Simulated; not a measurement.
Molecular dynamics of Mg16Cd8H

input.yaml

```yaml
accuracy: low
crystal:
  lattice:
    - [1.598329, 7.981123, 5.125873]
    - [1.598329, -7.981123, 5.125873]
    - [6.393317, 0.0, 0.0]
  atoms:
    - { symbol: Mg, position: [-0.00159534, 0.24414631, 0.1823173] }
    - { symbol: Mg, position: [0.68339574, 0.56705047, 0.1875795] }
    - { symbol: Mg, position: [0.81769737, 0.9311504, 0.06594664] }
    - { symbol: Mg, position: [0.49480699, 0.25431216, 0.06277629] }
    - { symbol: Cd, position: [0.34317196, 0.90033565, 0.18476136] }
    - { symbol: Cd, position: [0.15297824, 0.59672239, 0.06510289] }
    - { symbol: Mg, position: [0.00463724, 0.24643728, 0.68777812] }
    - { symbol: Mg, position: [0.68193977, 0.56526605, 0.68878892] }
    - { symbol: Mg, position: [0.8146586, 0.92465875, 0.56385836] }
    - { symbol: Mg, position: [0.49455541, 0.25613175, 0.56153771] }
    - { symbol: Cd, position: [0.34992112, 0.90489006, 0.69164742] }
    - { symbol: Cd, position: [0.15789717, 0.59982774, 0.56259541] }
    - { symbol: Mg, position: [0.50841143, 0.74096568, 0.43840723] }
    - { symbol: Mg, position: [0.18352639, 0.06658843, 0.43621224] }
    - { symbol: Mg, position: [0.3164372, 0.43413892, 0.31601026] }
    - { symbol: Mg, position: [0.99490732, 0.75971407, 0.31539186] }
    - { symbol: Cd, position: [0.84853318, 0.4092807, 0.43691902] }
    - { symbol: Cd, position: [0.65511442, 0.09047497, 0.31318839] }
    - { symbol: Mg, position: [0.50713614, 0.73873105, 0.94083261] }
    - { symbol: Mg, position: [0.18356407, 0.06881064, 0.93847709] }
    - { symbol: Mg, position: [0.31790002, 0.43586738, 0.80825343] }
    - { symbol: Mg, position: [0.99468369, 0.75874109, 0.81071894] }
    - { symbol: Cd, position: [0.84045764, 0.4051491, 0.9400887] }
    - { symbol: Cd, position: [0.65793766, 0.09450008, 0.80756536] }
    - { symbol: H, position: [0.11834527, 0.24532937, 0.39988724] }
basis:
  ecutwfc: 420.0
kpoints:
  mp_grid: { grid: [1, 1, 2] }
hamiltonian:
  xc: pbesol
scf:
  occupations: { method: fermi_dirac, width: 0.1 }
  lower_state_search: "off"
md:
  timestep: 0.5
  n_steps: 260
  ensemble: nvt_langevin
  temperature: 1200.0
  initial_velocities: maxwell_boltzmann
  seed: 723669
  friction: 0.005
```

Command:

```bash
$ dft run input.yaml --threads 2 --pin off --max-ram 5120MiB --backend cpu --events-out ev --progress --plain --runs-dir out
```

It starts from a relaxed structure.

Output, in part (step lines):

```
md step     0: t =     0.00 fs  T =  1152.0 K  F+E_penalty+E_count = -96077.91735992 eV  E_kin = 3.722688 eV  (8 SCF iters)
md step     1: t =     0.50 fs  T =  1136.6 K  F+E_penalty+E_count = -96077.91640552 eV  E_kin = 3.672880 eV  (6 SCF iters)
md step     2: t =     1.00 fs  T =  1149.5 K  F+E_penalty+E_count = -96077.91322374 eV  E_kin = 3.714606 eV  (7 SCF iters)
md step     3: t =     1.50 fs  T =  1128.3 K  F+E_penalty+E_count = -96077.90777626 eV  E_kin = 3.646202 eV  (6 SCF iters)
md step     4: t =     2.00 fs  T =  1103.9 K  F+E_penalty+E_count = -96077.90017200 eV  E_kin = 3.567346 eV  (6 SCF iters)
md step     5: t =     2.50 fs  T =  1068.5 K  F+E_penalty+E_count = -96077.89075059 eV  E_kin = 3.452759 eV  (4 SCF iters)
md step     6: t =     3.00 fs  T =  1037.7 K  F+E_penalty+E_count = -96077.87948517 eV  E_kin = 3.353308 eV  (3 SCF iters)
md step     7: t =     3.50 fs  T =  1027.5 K  F+E_penalty+E_count = -96077.86624281 eV  E_kin = 3.320410 eV  (4 SCF iters)
[... lines left out ...]
md step   260: t =   130.00 fs  T =   708.2 K  F+E_penalty+E_count = -96074.87413672 eV  E_kin = 2.288390 eV  (6 SCF iters)
```

The steps, from the saved trajectory:

```csv
time (fs),T (K),potential energy less start (eV)
0.0,1152,0.000
4.0,1018,0.066
8.0,1058,0.212
12.0,1038,0.383
16.0,901,0.626
20.0,883,0.914
24.0,801,1.210
28.0,715,1.485
32.0,658,1.729
36.0,578,1.942
40.0,614,2.102
44.0,601,2.225
48.0,598,2.308
52.0,696,2.325
56.0,707,2.273
60.0,814,2.166
64.0,871,2.095
68.0,879,2.052
72.0,908,1.943
76.0,909,1.866
80.0,975,1.847
84.0,947,1.909
88.0,832,2.082
92.0,780,2.288
96.0,713,2.500
100.0,638,2.755
104.0,598,3.029
108.0,508,3.248
112.0,524,3.373
116.0,590,3.425
120.0,562,3.393
124.0,614,3.302
128.0,672,3.136
```

All steps were run. The mean temperature of the second half is 39 % below the set value. A run of 0.13 ps of so small a system gives no equilibrium averages. Limits of this set-up: coarse k mesh, odd electron count without spin, low accuracy level.

Mean squared displacements from the first frame to the last, about the centre of mass: Mg 0.15 Å², Cd 0.23 Å², H 0.02 Å².

Last frame:

```xyz
25
Lattice="1.5983 7.9811 5.1259 1.5983 -7.9811 5.1259 6.3933 0.0000 0.0000" Properties=species:S:1:pos:R:3
Mg 1.711 -2.273 1.066
Mg 3.052 0.968 6.537
Mg 3.335 -1.104 8.694
Mg 2.057 1.937 4.045
Cd 3.198 -4.569 6.814
Cd 1.450 -3.524 3.904
Mg 4.801 -1.474 0.953
Mg 6.605 1.195 6.572
Mg 6.644 -0.892 8.836
Mg 5.414 2.239 3.522
Cd 6.057 -4.405 6.227
Cd 4.724 -3.446 3.398
Mg 4.798 -1.984 6.478
Mg 3.253 1.123 1.414
Mg 3.394 -1.037 3.757
Mg 4.716 1.826 8.989
Cd 4.509 3.323 6.690
Cd 3.782 4.385 3.843
Mg 7.992 -2.122 6.408
Mg 6.801 0.800 1.216
Mg 6.695 -0.739 3.795
Mg 8.158 2.146 9.160
Cd 7.471 3.979 6.211
Cd 6.594 4.532 3.634
H 3.272 -0.947 1.883
```

The run took 19 min on 2 threads of Arm Neoverse V2, on a shared host, peak memory 1.2 GiB.
